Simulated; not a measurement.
# WSe2: Al on a W site

Aim: put Al on a W site into a supercell of WSe2, relax it, and see where its spin, its levels and any extra charge sit.

Computed with an electronic-structure code (DFT PBE, scalar-relativistic, plane waves, PAW, unless a step's input says otherwise).

**1. Starting point**

Symmetry: P6_3/mmc, No. 194, hexagonal system. Conventional cell: a = 3.290 Å, b = 3.290 Å, c = 12.970 Å, α = 90.00°, β = 90.00°, γ = 120.00°. W (site symmetry -6m2) is surrounded by 6 Se at 2.53 Å. Around Se (site symmetry 3m) lie 3 W at 2.53 Å.

Coordinates:

```
CELL_PARAMETERS angstrom
9.87000 0.00000 0.00000
-4.93500 8.54767 0.00000
0.00000 0.00000 12.97000
ATOMIC_POSITIONS crystal
W 0.11111 0.22222 0.25000
W 0.11111 0.55556 0.25000
W 0.11111 0.88889 0.25000
W 0.44444 0.22222 0.25000
W 0.44444 0.55556 0.25000
W 0.44444 0.88889 0.25000
W 0.77778 0.22222 0.25000
W 0.77778 0.55556 0.25000
W 0.77778 0.88889 0.25000
W 0.22222 0.11111 0.75000
W 0.22222 0.44444 0.75000
W 0.22222 0.77778 0.75000
W 0.55556 0.11111 0.75000
W 0.55556 0.44444 0.75000
W 0.55556 0.77778 0.75000
W 0.88889 0.11111 0.75000
W 0.88889 0.44444 0.75000
W 0.88889 0.77778 0.75000
Se 0.11111 0.22222 0.62100
Se 0.11111 0.55556 0.62100
Se 0.11111 0.88889 0.62100
Se 0.44444 0.22222 0.62100
Se 0.44444 0.55556 0.62100
Se 0.44444 0.88889 0.62100
Se 0.77778 0.22222 0.62100
Se 0.77778 0.55556 0.62100
Se 0.77778 0.88889 0.62100
Se 0.22222 0.11111 0.12100
Se 0.22222 0.44444 0.12100
Se 0.22222 0.77778 0.12100
Se 0.55556 0.11111 0.12100
Se 0.55556 0.44444 0.12100
Se 0.55556 0.77778 0.12100
Se 0.88889 0.11111 0.12100
Se 0.88889 0.44444 0.12100
Se 0.88889 0.77778 0.12100
Se 0.11111 0.22222 0.87900
Se 0.11111 0.55556 0.87900
Se 0.11111 0.88889 0.87900
Se 0.44444 0.22222 0.87900
Se 0.44444 0.55556 0.87900
Se 0.44444 0.88889 0.87900
Se 0.77778 0.22222 0.87900
Se 0.77778 0.55556 0.87900
Se 0.77778 0.88889 0.87900
Se 0.22222 0.11111 0.37900
Se 0.22222 0.44444 0.37900
Se 0.22222 0.77778 0.37900
Se 0.55556 0.11111 0.37900
Se 0.55556 0.44444 0.37900
Se 0.55556 0.77778 0.37900
Se 0.88889 0.11111 0.37900
Se 0.88889 0.44444 0.37900
Se 0.88889 0.77778 0.37900
```

The runs take a perfect supercell of 54 atoms; the defect goes to fractional position (0.111, 0.222, 0.250).

**2. The perfect supercell**

input.yaml

```yaml
crystal:
  lattice:
    - [9.87, 0.0, 0.0]
    - [-4.935, 8.547671, 0.0]
    - [0.0, 0.0, 12.97]
  atoms:
    - { symbol: W, position: [0.111111, 0.222222, 0.25] }
    - { symbol: W, position: [0.111111, 0.555556, 0.25] }
    - { symbol: W, position: [0.111111, 0.888889, 0.25] }
    - { symbol: W, position: [0.444444, 0.222222, 0.25] }
    - { symbol: W, position: [0.444444, 0.555556, 0.25] }
    - { symbol: W, position: [0.444444, 0.888889, 0.25] }
    - { symbol: W, position: [0.777778, 0.222222, 0.25] }
    - { symbol: W, position: [0.777778, 0.555556, 0.25] }
    - { symbol: W, position: [0.777778, 0.888889, 0.25] }
    - { symbol: W, position: [0.222222, 0.111111, 0.75] }
    - { symbol: W, position: [0.222222, 0.444444, 0.75] }
    - { symbol: W, position: [0.222222, 0.777778, 0.75] }
    - { symbol: W, position: [0.555556, 0.111111, 0.75] }
    - { symbol: W, position: [0.555556, 0.444444, 0.75] }
    - { symbol: W, position: [0.555556, 0.777778, 0.75] }
    - { symbol: W, position: [0.888889, 0.111111, 0.75] }
    - { symbol: W, position: [0.888889, 0.444444, 0.75] }
    - { symbol: W, position: [0.888889, 0.777778, 0.75] }
    - { symbol: Se, position: [0.111111, 0.222222, 0.621] }
    - { symbol: Se, position: [0.111111, 0.555556, 0.621] }
    - { symbol: Se, position: [0.111111, 0.888889, 0.621] }
    - { symbol: Se, position: [0.444444, 0.222222, 0.621] }
    - { symbol: Se, position: [0.444444, 0.555556, 0.621] }
    - { symbol: Se, position: [0.444444, 0.888889, 0.621] }
    - { symbol: Se, position: [0.777778, 0.222222, 0.621] }
    - { symbol: Se, position: [0.777778, 0.555556, 0.621] }
    - { symbol: Se, position: [0.777778, 0.888889, 0.621] }
    - { symbol: Se, position: [0.222222, 0.111111, 0.121] }
    - { symbol: Se, position: [0.222222, 0.444444, 0.121] }
    - { symbol: Se, position: [0.222222, 0.777778, 0.121] }
    - { symbol: Se, position: [0.555556, 0.111111, 0.121] }
    - { symbol: Se, position: [0.555556, 0.444444, 0.121] }
    - { symbol: Se, position: [0.555556, 0.777778, 0.121] }
    - { symbol: Se, position: [0.888889, 0.111111, 0.121] }
    - { symbol: Se, position: [0.888889, 0.444444, 0.121] }
    - { symbol: Se, position: [0.888889, 0.777778, 0.121] }
    - { symbol: Se, position: [0.111111, 0.222222, 0.879] }
    - { symbol: Se, position: [0.111111, 0.555556, 0.879] }
    - { symbol: Se, position: [0.111111, 0.888889, 0.879] }
    - { symbol: Se, position: [0.444444, 0.222222, 0.879] }
    - { symbol: Se, position: [0.444444, 0.555556, 0.879] }
    - { symbol: Se, position: [0.444444, 0.888889, 0.879] }
    - { symbol: Se, position: [0.777778, 0.222222, 0.879] }
    - { symbol: Se, position: [0.777778, 0.555556, 0.879] }
    - { symbol: Se, position: [0.777778, 0.888889, 0.879] }
    - { symbol: Se, position: [0.222222, 0.111111, 0.379] }
    - { symbol: Se, position: [0.222222, 0.444444, 0.379] }
    - { symbol: Se, position: [0.222222, 0.777778, 0.379] }
    - { symbol: Se, position: [0.555556, 0.111111, 0.379] }
    - { symbol: Se, position: [0.555556, 0.444444, 0.379] }
    - { symbol: Se, position: [0.555556, 0.777778, 0.379] }
    - { symbol: Se, position: [0.888889, 0.111111, 0.379] }
    - { symbol: Se, position: [0.888889, 0.444444, 0.379] }
    - { symbol: Se, position: [0.888889, 0.777778, 0.379] }
basis:
  ecutwfc: 420
  fft_grid_basis: typed
kpoints:
  mp_grid: { grid: [3, 3, 1] }
hamiltonian:
  xc: pbe
  pseudopotentials: { kind: paw }
scf:
  occupations: { method: gaussian, width: 0.05 }
output:
  forces: true
  stress: false
  eigenvalues: true
  bader: false
  write_density: true
  volumetric_format: npy
```

Launch:

```bash
$ dft run input.yaml --threads 8 --pin off --max-ram 16384MiB --backend cpu --events-out ev --progress --plain --runs-dir out
```

Standard output (excerpt; [...] marks lines left out):

```text
Warning: the atoms were moved onto the symmetric positions of the space group found under crystal.symmetry.tolerance 1.0e-5 (fractional; no operation is sought that the atoms, as they stand in a round, miss by more than twice it, and no atom is moved by as much as it), and the run uses [...]
Warning: RAYON_NUM_THREADS=8 ignored (pool sized by the plan → 8); use --threads N
[...]
Pseudopotentials: kind: paw
Pseudopotential: W, paw, valence charge 14, recommended cutoff 420 eV (normal), W.paw
Pseudopotential: Se, paw, valence charge 16, recommended cutoff 420 eV (normal), Se.paw
Functional definition: PBE
[...]
Crystal: 54 atoms, lattice volume = 1094.221 Å³
Basis set: ecut = 420 eV, 21415 PW (Γ), exchange–correlation on 144×144×180 points (8 copies of the dense FFT grid, shifted against one another)
[...]
k-points: 3 of 9
[...]
SCF iter   1: F=—  HF=-383842.368749 eV  |F-HF|=—  |Δ(HF+E_count)|=         —  Δρ=4.36e-3  dr2=5.19e-2  ethr=1.77e-3  ⟨swp⟩=6.0  Hψ=5995  notcnv=0  defer=18
[...]
SCF iter   8: F=-383842.481253 eV  HF=-383842.481253 eV  |F-HF|=1.54e-8  |Δ(HF+E_count)|=   1.83e-7  Δρ=8.44e-7  dr2=7.42e-9  ethr=1.21e-11  ⟨swp⟩=7.0  Hψ=5570  notcnv=0
[...]
SCF converged after 8 iterations
Free energy (F): -383842.481253 eV
[...]
E sigma→0 (E₀):  -383842.481253 eV
Fermi energy:    13.492033 eV
[...]
--- Forces (eV/Å), atoms counted from 1 ---
  atom   1  W     -0.00000000     0.00000000     0.00000000
  atom   2  W     -0.00000000     0.00000000     0.00000000
  atom   3  W     -0.00000000     0.00000000     0.00000000
  atom   4  W     -0.00000000     0.00000000     0.00000000
  atom   5  W     -0.00000000     0.00000000     0.00000000
  atom   6  W     -0.00000000     0.00000000     0.00000000
  atom   7  W     -0.00000000     0.00000000     0.00000000
  atom   8  W     -0.00000000     0.00000000     0.00000000
[...]
--- Band table (eV) ---
[...]
```

It took 22 s on 8 threads of Intel Xeon Platinum 8488C (Sapphire Rapids), shared host; peak memory 6.5 GiB.

**3. Relaxing the defect cell**

Atoms within 3.2 Å of the site are nudged at random by about 0.03 Å and given small starting moments, so that symmetry and spin can break.

input.yaml: that of step 2 with these lines changed.

```diff
@@ -6,3 +6,3 @@
   atoms:
-    - { symbol: W, position: [0.111111, 0.222222, 0.25] }
+    - { symbol: Al, position: [0.1136882433, 0.2268541966, 0.2508094681], spin: 0.5 }
     - { symbol: W, position: [0.111111, 0.555556, 0.25] }
@@ -33,4 +33,4 @@
     - { symbol: Se, position: [0.777778, 0.888889, 0.621] }
-    - { symbol: Se, position: [0.222222, 0.111111, 0.121] }
-    - { symbol: Se, position: [0.222222, 0.444444, 0.121] }
+    - { symbol: Se, position: [0.2271630613, 0.1146262444, 0.1230261625], spin: 0.5 }
+    - { symbol: Se, position: [0.2262731584, 0.4471702152, 0.1214694473], spin: 0.5 }
     - { symbol: Se, position: [0.222222, 0.777778, 0.121] }
@@ -39,3 +39,3 @@
     - { symbol: Se, position: [0.555556, 0.777778, 0.121] }
-    - { symbol: Se, position: [0.888889, 0.111111, 0.121] }
+    - { symbol: Se, position: [0.8861648458, 0.1114259493, 0.1196479653], spin: 0.5 }
     - { symbol: Se, position: [0.888889, 0.444444, 0.121] }
@@ -51,4 +51,4 @@
     - { symbol: Se, position: [0.777778, 0.888889, 0.879] }
-    - { symbol: Se, position: [0.222222, 0.111111, 0.379] }
-    - { symbol: Se, position: [0.222222, 0.444444, 0.379] }
+    - { symbol: Se, position: [0.2239355484, 0.1158486088, 0.3737973352], spin: 0.5 }
+    - { symbol: Se, position: [0.2255020954, 0.4445110515, 0.3759901091], spin: 0.5 }
     - { symbol: Se, position: [0.222222, 0.777778, 0.379] }
@@ -57,5 +57,7 @@
     - { symbol: Se, position: [0.555556, 0.777778, 0.379] }
-    - { symbol: Se, position: [0.888889, 0.111111, 0.379] }
+    - { symbol: Se, position: [0.8905958843, 0.1119261153, 0.376785444], spin: 0.5 }
     - { symbol: Se, position: [0.888889, 0.444444, 0.379] }
     - { symbol: Se, position: [0.888889, 0.777778, 0.379] }
+magnetization:
+  spin_polarized: true
 basis:
@@ -73,5 +75,10 @@
   stress: false
-  eigenvalues: true
+  eigenvalues: false
   bader: false
-  write_density: true
+  write_density: false
   volumetric_format: npy
+  populations: true
+relax:
+  adjacent_minimum: "off"
+  max_steps: 25
+  f_tol: 0.05
```

Launch:

```bash
$ dft run input.yaml --threads 8 --pin off --max-ram 16384MiB --backend cpu --events-out ev --progress --plain --runs-dir out
```

Standard output:

```text
settings of this run that can trade accuracy for cost: output.eigenvalues: false. Do not mix this run's numbers with those of runs without the same settings; the input reference describes each key
Warning: RAYON_NUM_THREADS=8 ignored (pool sized by the plan → 8); use --threads N
Engine: dft, x86_64-unknown-linux-gnu
Pseudopotentials: kind: paw
Pseudopotential: Al, paw, valence charge 3, recommended cutoff 420 eV (normal), Al.paw
Pseudopotential: W, paw, valence charge 14, recommended cutoff 420 eV (normal), W.paw
Pseudopotential: Se, paw, valence charge 16, recommended cutoff 420 eV (normal), Se.paw
Functional definition: PBE
  parameter kappa = 0.804
  parameter beta = 0.06672455060314922
  exchange = pbe_x(kappa = kappa, mu = beta*pi^2/3)
  correlation = pbe_c(beta = beta)
Crystal: 54 atoms, lattice volume = 1094.221 Å³
Basis set: ecut = 420 eV, 21415 PW (Γ), exchange–correlation on 144×144×180 points (8 copies of the dense FFT grid, shifted against one another)
Bands: 493, of which v1, the nominal top of the filled ones, is band 409 counted from 1 (408 counted from 0)
Symmetry: 1 space group operations
Space group: P1 (ITA 1), of the structure as read, at distance tolerance 1.0e-4 Å
Magnetic group: BNS 1.1 (UNI 1), of the structure as read, at distance tolerance 1.0e-4 Å
k-points: 5 of 9 (time reversal used)
Non-local potential: Al, projectors of the file, l = 0: 2, l = 1: 2, l = 2: 1
Non-local potential: W, projectors of the file, l = 0: 3, l = 1: 2, l = 2: 2, l = 3: 1
Non-local potential: Se, projectors of the file, l = 0: 2, l = 1: 2, l = 2: 3, l = 3: 1
PAW form: soft (Blöchl's): semilocal exchange-correlation on the pseudo side does not see the compensation charge
PAW one-centre angular grid: Al, 110 points (default); XC on 64 Gauss nodes
PAW one-centre angular grid: W, 590 points (default); XC on 64 Gauss nodes
PAW one-centre angular grid: Se, 590 points (default); XC on 64 Gauss nodes
Starting moments: Σ|m| = 3.5 μB on 7 of 54 sites
Initial wavefunctions: pseudopotential atomic-orbital guess
Functional: x = pbe(κ = 0.804, μ = 0.2195149727645171), c = pbe(β = 0.06672455060314922)
iter 1 solved again at ethr=2.86e-3 eV; its pass at ethr=3.10e-3 eV (dr2=2.34e1 eV) is discarded
SCF iter   1: F=—  HF=-373992.440160 eV  |F-HF|=—  |Δ(HF+E_count)|=         —  Δρ=1.75e-2 (↑1.69e-2 ↓1.75e-2)  dr2=2.36e1  dr2_m=1.34e-1  M=0.978 μB ∫|m|=1.243 μB  β_m=0.30  ethr=2.86e-3  ⟨swp⟩=1.4  Hψ=22889  notcnv=0
Mixer restart at iter 1: flushing history
preconditioner: auto → Kerker (q_TF=auto, 2.599 Å⁻¹)  [metal: Δε(μ)=0.012 eV  Ē_g=8.980 eV  σ=0.050 eV  W_gap=0.13  n_scr=316 (ndim 8)  ℏωp=20.1 eV  f_vac=0.021  D(μ)=26.94/eV (n_scr^D=182)]
spin=Collinear: Kerker preconditioning applied to the charge; magnetization (m = ρ↑ − ρ↓) channel mixes plain (no charge-response kernel on spin).
SCF iter   2: F=—  HF=-373992.594369 eV  |F-HF|=—  |Δ(HF+E_count)|=   1.54e-1  Δρ=1.37e-2 (↑1.29e-2 ↓1.37e-2)  dr2=1.57e1  dr2_m=9.04e-2  M=0.833 μB ∫|m|=1.047 μB  β_m=0.65  ethr=2.86e-3  ⟨swp⟩=2.0  Hψ=5652  notcnv=0
SCF iter   3: F=—  HF=-373992.874444 eV  |F-HF|=—  |Δ(HF+E_count)|=   2.80e-1  Δρ=4.03e-3 (↑3.75e-3 ↓4.03e-3)  dr2=3.87e0  dr2_m=2.63e-3  M=0.464 μB ∫|m|=0.534 μB  β_m=0.69  ethr=1.92e-3  ⟨swp⟩=3.0  Hψ=6966  notcnv=0
SCF iter   4: F=—  HF=-373992.239149 eV  |F-HF|=—  |Δ(HF+E_count)|=   6.35e-1  Δρ=2.32e-3 (↑2.32e-3 ↓2.16e-3)  dr2=9.49e-1  dr2_m=3.44e-3  M=0.355 μB ∫|m|=0.452 μB  β_m=0.85  ethr=4.73e-4  ⟨swp⟩=2.0  Hψ=6050  notcnv=0  defer=768
SCF iter   5: F=—  HF=-373992.281223 eV  |F-HF|=—  |Δ(HF+E_count)|=   4.21e-2  Δρ=1.79e-3 (↑1.70e-3 ↓1.79e-3)  dr2=5.47e-1  dr2_m=1.85e-4  M=0.305 μB ∫|m|=0.359 μB  β_m=0.78  ethr=1.16e-4  ⟨swp⟩=2.0  Hψ=5803  notcnv=0  defer=768
SCF iter   6: F=—  HF=-373992.280558 eV  |F-HF|=—  |Δ(HF+E_count)|=   6.64e-4  Δρ=1.12e-3 (↑1.05e-3 ↓1.12e-3)  dr2=2.29e-1  dr2_m=8.69e-5  M=0.302 μB ∫|m|=0.344 μB  β_m=0.74  ethr=6.69e-5  ⟨swp⟩=2.0  Hψ=5163  notcnv=0  defer=768
[... 137 lines left out ...]
    - { symbol: Se, position: [0.7786914821440707, 0.8896397937308493, 0.620066599059616] }
    - { symbol: Se, position: [0.224282522354373, 0.10869519693765446, 0.12400077149358482] }
    - { symbol: Se, position: [0.2243668013479383, 0.44891806435170356, 0.12401662441495274] }
    - { symbol: Se, position: [0.22518427475785144, 0.779153770689509, 0.115614345829431] }
    - { symbol: Se, position: [0.5538062516055525, 0.10790620284623616, 0.1159009667445872] }
    - { symbol: Se, position: [0.5536704408476799, 0.44352419616291816, 0.12114043916449324] }
    - { symbol: Se, position: [0.553687280266315, 0.77914189440626, 0.11561115158256897] }
    - { symbol: Se, position: [0.8841824793916923, 0.10870800045979609, 0.12412034046468558] }
    - { symbol: Se, position: [0.889596430631673, 0.44350948378136995, 0.121162731371685] }
    - { symbol: Se, position: [0.8897277103998914, 0.7797323156844406, 0.12119306991081359] }
    - { symbol: Se, position: [0.11185771411209863, 0.22290309244585074, 0.8794936200864457] }
    - { symbol: Se, position: [0.11168551708855104, 0.5560381715104826, 0.8794608156731759] }
    - { symbol: Se, position: [0.11169201224454511, 0.8896138292963797, 0.8794571403427164] }
    - { symbol: Se, position: [0.44514805458137696, 0.22304608728463365, 0.8794643630101309] }
    - { symbol: Se, position: [0.44514616027283793, 0.5560640006453625, 0.8794676614210131] }
    - { symbol: Se, position: [0.4451709664823783, 0.8895817647927485, 0.8789474742185324] }
    - { symbol: Se, position: [0.7786966227342796, 0.223045593133869, 0.8794576820023693] }
    - { symbol: Se, position: [0.7785050117616791, 0.5562416522303304, 0.8794151049365159] }
    - { symbol: Se, position: [0.7787007013993938, 0.8896234600724051, 0.8794587514954202] }
    - { symbol: Se, position: [0.22432316478402708, 0.10867904938901304, 0.37581449311336623] }
    - { symbol: Se, position: [0.22438506468246416, 0.4489705693419743, 0.37581603837348593] }
    - { symbol: Se, position: [0.22518190297759552, 0.7791426816515418, 0.38419397127897215] }
    - { symbol: Se, position: [0.5538103204395076, 0.10791911738507493, 0.38391672065464805] }
    - { symbol: Se, position: [0.5535911748018911, 0.443485028618441, 0.37874787273877486] }
    - { symbol: Se, position: [0.5536765325186017, 0.7791364522569888, 0.3842073982193537] }
    - { symbol: Se, position: [0.884091997165042, 0.10868267174957019, 0.3757475666300967] }
    - { symbol: Se, position: [0.8896331610912889, 0.44346901553950485, 0.3787357356896715] }
    - { symbol: Se, position: [0.8897837960086268, 0.7798380395660143, 0.37868469207022554] }
--- Löwdin populations: 54 sites ---
  site symbol       q [e]    m [muB]
     0     Al      2.7143     0.0046
     1      W     13.5601     0.1160
     2      W     13.5593     0.1001
     3      W     13.5606     0.1208
     4      W     13.5603     0.1151
     5      W     13.6357    -0.0103
     6      W     13.5608     0.1211
     7      W     13.6091     0.0191
     8      W     13.5595     0.0997
     9      W     13.6109     0.0012
    10      W     13.6110     0.0011
    11      W     13.6146     0.0013
    12      W     13.6146     0.0016
    13      W     13.6142     0.0014
    14      W     13.6146     0.0013
    15      W     13.6109     0.0012
    16      W     13.6142     0.0014
    17      W     13.6142     0.0015
    18     Se     16.0823     0.0003
    19     Se     16.0882     0.0002
    20     Se     16.0883     0.0002
    21     Se     16.0883     0.0002
    22     Se     16.0882     0.0002
    23     Se     16.0933     0.0004
    24     Se     16.0883     0.0002
    25     Se     16.0972    -0.0003
    26     Se     16.0883     0.0002
    27     Se     16.1744     0.0106
    28     Se     16.1751     0.0127
    29     Se     16.0588     0.0019
    30     Se     16.0590     0.0018
    31     Se     16.0815     0.0118
    32     Se     16.0586     0.0019
    33     Se     16.1743     0.0107
    34     Se     16.0814     0.0118
    35     Se     16.0812     0.0119
    36     Se     16.0821     0.0003
    37     Se     16.0883     0.0002
    38     Se     16.0884     0.0002
    39     Se     16.0884     0.0002
    40     Se     16.0883     0.0002
    41     Se     16.0934     0.0004
    42     Se     16.0883     0.0002
    43     Se     16.0972    -0.0003
    44     Se     16.0884     0.0002
    45     Se     16.1741     0.0106
    46     Se     16.1750     0.0126
    47     Se     16.0587     0.0019
    48     Se     16.0588     0.0018
    49     Se     16.0815     0.0118
    50     Se     16.0585     0.0019
    51     Se     16.1742     0.0106
    52     Se     16.0814     0.0118
    53     Se     16.0812     0.0119
  spilling = 0.004490 (of n_electrons = 817.000000)
settings of this run that can trade accuracy for cost: output.eigenvalues: false. Do not mix this run's numbers with those of runs without the same settings; the input reference describes each key
```

It took 15 min on 8 threads of Intel Xeon Platinum 8488C (Sapphire Rapids), shared host; peak memory 10 GiB.

```
step  energy from step 1 (eV)  largest force component (eV/Å)
   1                    0.000                           1.400
   2                   -0.207                           0.527
   3                   -0.392                           0.435
   4                   -0.456                           0.044
   5                   -0.456                           0.044
```

[end of part 1 of 4]
